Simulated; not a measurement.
## Molecular dynamics of HCO2

The input (input.yaml):

```yaml
accuracy: low
crystal:
  lattice:
    - [5.379866, 0.0, 0.0]
    - [0.0, 6.072726, 0.0]
    - [-2.393795, 0.0, 4.951804]
  atoms:
    - { symbol: H, position: [0.997, 0.405, 0.812] }
    - { symbol: H, position: [0.003, 0.905, 0.688] }
    - { symbol: H, position: [0.003, 0.595, 0.188] }
    - { symbol: H, position: [0.997, 0.095, 0.312] }
    - { symbol: C, position: [0.3555, 0.50286, 0.9999] }
    - { symbol: C, position: [0.6445, 0.00286, 0.5001] }
    - { symbol: C, position: [0.6445, 0.49714, 0.0001] }
    - { symbol: C, position: [0.3555, 0.99714, 0.4999] }
    - { symbol: O, position: [0.32166, 0.60414, 0.17738] }
    - { symbol: O, position: [0.67834, 0.10414, 0.32262] }
    - { symbol: O, position: [0.67834, 0.39586, 0.82262] }
    - { symbol: O, position: [0.32166, 0.89586, 0.67738] }
    - { symbol: O, position: [0.16915, 0.39502, 0.79864] }
    - { symbol: O, position: [0.83085, 0.89502, 0.70136] }
    - { symbol: O, position: [0.83085, 0.60498, 0.20136] }
    - { symbol: O, position: [0.16915, 0.10498, 0.29864] }
basis:
  ecutwfc: 420.0
kpoints:
  mp_grid: { grid: [2, 2, 2] }
hamiltonian:
  xc: pbe
scf:
  occupations: { method: fermi_dirac, width: 0.05 }
  lower_state_search: "off"
md:
  timestep: 0.75
  n_steps: 170
  ensemble: nvt_langevin
  temperature: 1920.0
  initial_velocities: maxwell_boltzmann
  seed: 726323
  friction: 0.005
```

Command:

```bash
$ dft run input.yaml --threads 1 --pin off --max-ram 3072MiB --backend cpu --events-out ev --progress --plain --runs-dir out
```

It starts from an unrelaxed structure (largest force component 2.02 eV/Å).

Output, in part (step lines):

```
md step     0: t =     0.00 fs  T =  1800.0 K  F+E_penalty+E_count = -5603.16360052 eV  E_kin = 3.722688 eV  (8 SCF iters)
md step     1: t =     0.75 fs  T =  1663.9 K  F+E_penalty+E_count = -5603.00971019 eV  E_kin = 3.441291 eV  (9 SCF iters)
md step     2: t =     1.50 fs  T =  1625.5 K  F+E_penalty+E_count = -5602.90330632 eV  E_kin = 3.361865 eV  (9 SCF iters)
md step     3: t =     2.25 fs  T =  1597.6 K  F+E_penalty+E_count = -5602.86719389 eV  E_kin = 3.304148 eV  (9 SCF iters)
md step     4: t =     3.00 fs  T =  1552.9 K  F+E_penalty+E_count = -5602.76558465 eV  E_kin = 3.211693 eV  (9 SCF iters)
md step     5: t =     3.75 fs  T =  1447.0 K  F+E_penalty+E_count = -5602.49849607 eV  E_kin = 2.992529 eV  (7 SCF iters)
md step     6: t =     4.50 fs  T =  1324.1 K  F+E_penalty+E_count = -5602.11359950 eV  E_kin = 2.738519 eV  (7 SCF iters)
md step     7: t =     5.25 fs  T =  1149.2 K  F+E_penalty+E_count = -5601.72061361 eV  E_kin = 2.376684 eV  (7 SCF iters)
[... lines left out ...]
md step   169: t =   126.75 fs  T =  1328.1 K  F+E_penalty+E_count = -5600.58589965 eV  E_kin = 2.746806 eV  (7 SCF iters)
md step   170: t =   127.50 fs  T =  1333.6 K  F+E_penalty+E_count = -5600.46330747 eV  E_kin = 2.758189 eV  (9 SCF iters)
```

The steps, from the saved trajectory:

```csv
time (fs),T (K),potential energy less start (eV)
0.0,1800,0.000
3.8,1447,0.665
7.5,885,1.927
11.2,911,1.636
15.0,1081,1.387
18.8,1067,1.454
22.5,1282,1.197
26.2,991,1.606
30.0,819,1.963
33.8,959,1.830
37.5,1173,1.578
41.2,1018,1.848
45.0,999,2.008
48.8,712,2.450
52.5,893,2.285
56.2,1081,2.123
60.0,1178,1.961
63.8,1060,2.463
67.5,727,3.066
71.2,1177,2.256
75.0,1288,1.788
78.8,1029,2.361
82.5,1077,2.384
86.2,1207,2.430
90.0,993,2.756
93.8,1096,2.764
97.5,1272,2.426
101.2,1584,1.830
105.0,1443,2.405
108.8,1112,2.766
112.5,1157,2.715
116.2,1227,2.564
120.0,1478,2.299
123.8,1372,2.241
127.5,1334,2.700
```

The run went to its last step. The mean temperature of the second half is 38 % below the set value. A run of 0.13 ps of so small a system gives no equilibrium averages. Limits of this set-up: coarse k mesh, low accuracy level.

Mean squared displacements from the first frame to the last, about the centre of mass: H 0.34 Å², C 0.05 Å², O 0.16 Å².

Last frame:

```xyz
16
Lattice="5.3799 0.0000 0.0000 0.0000 6.0727 0.0000 -2.3938 0.0000 4.9518" Properties=species:S:1:pos:R:3
H 3.009 2.857 3.955
H -1.951 5.035 3.142
H -0.358 3.616 1.533
H 4.208 0.994 1.624
C -0.487 3.583 5.053
C 1.990 0.305 2.614
C 3.494 3.329 0.281
C 0.346 6.312 2.745
O 1.293 3.823 1.187
O 2.644 1.213 2.052
O 1.772 2.686 4.291
O -0.348 5.610 3.491
O -1.055 3.082 4.001
O 2.465 5.220 3.208
O 4.077 3.807 1.433
O -0.162 1.118 1.723
```

Time of the run: 9.2 min on 1 CPU thread of a shared host.
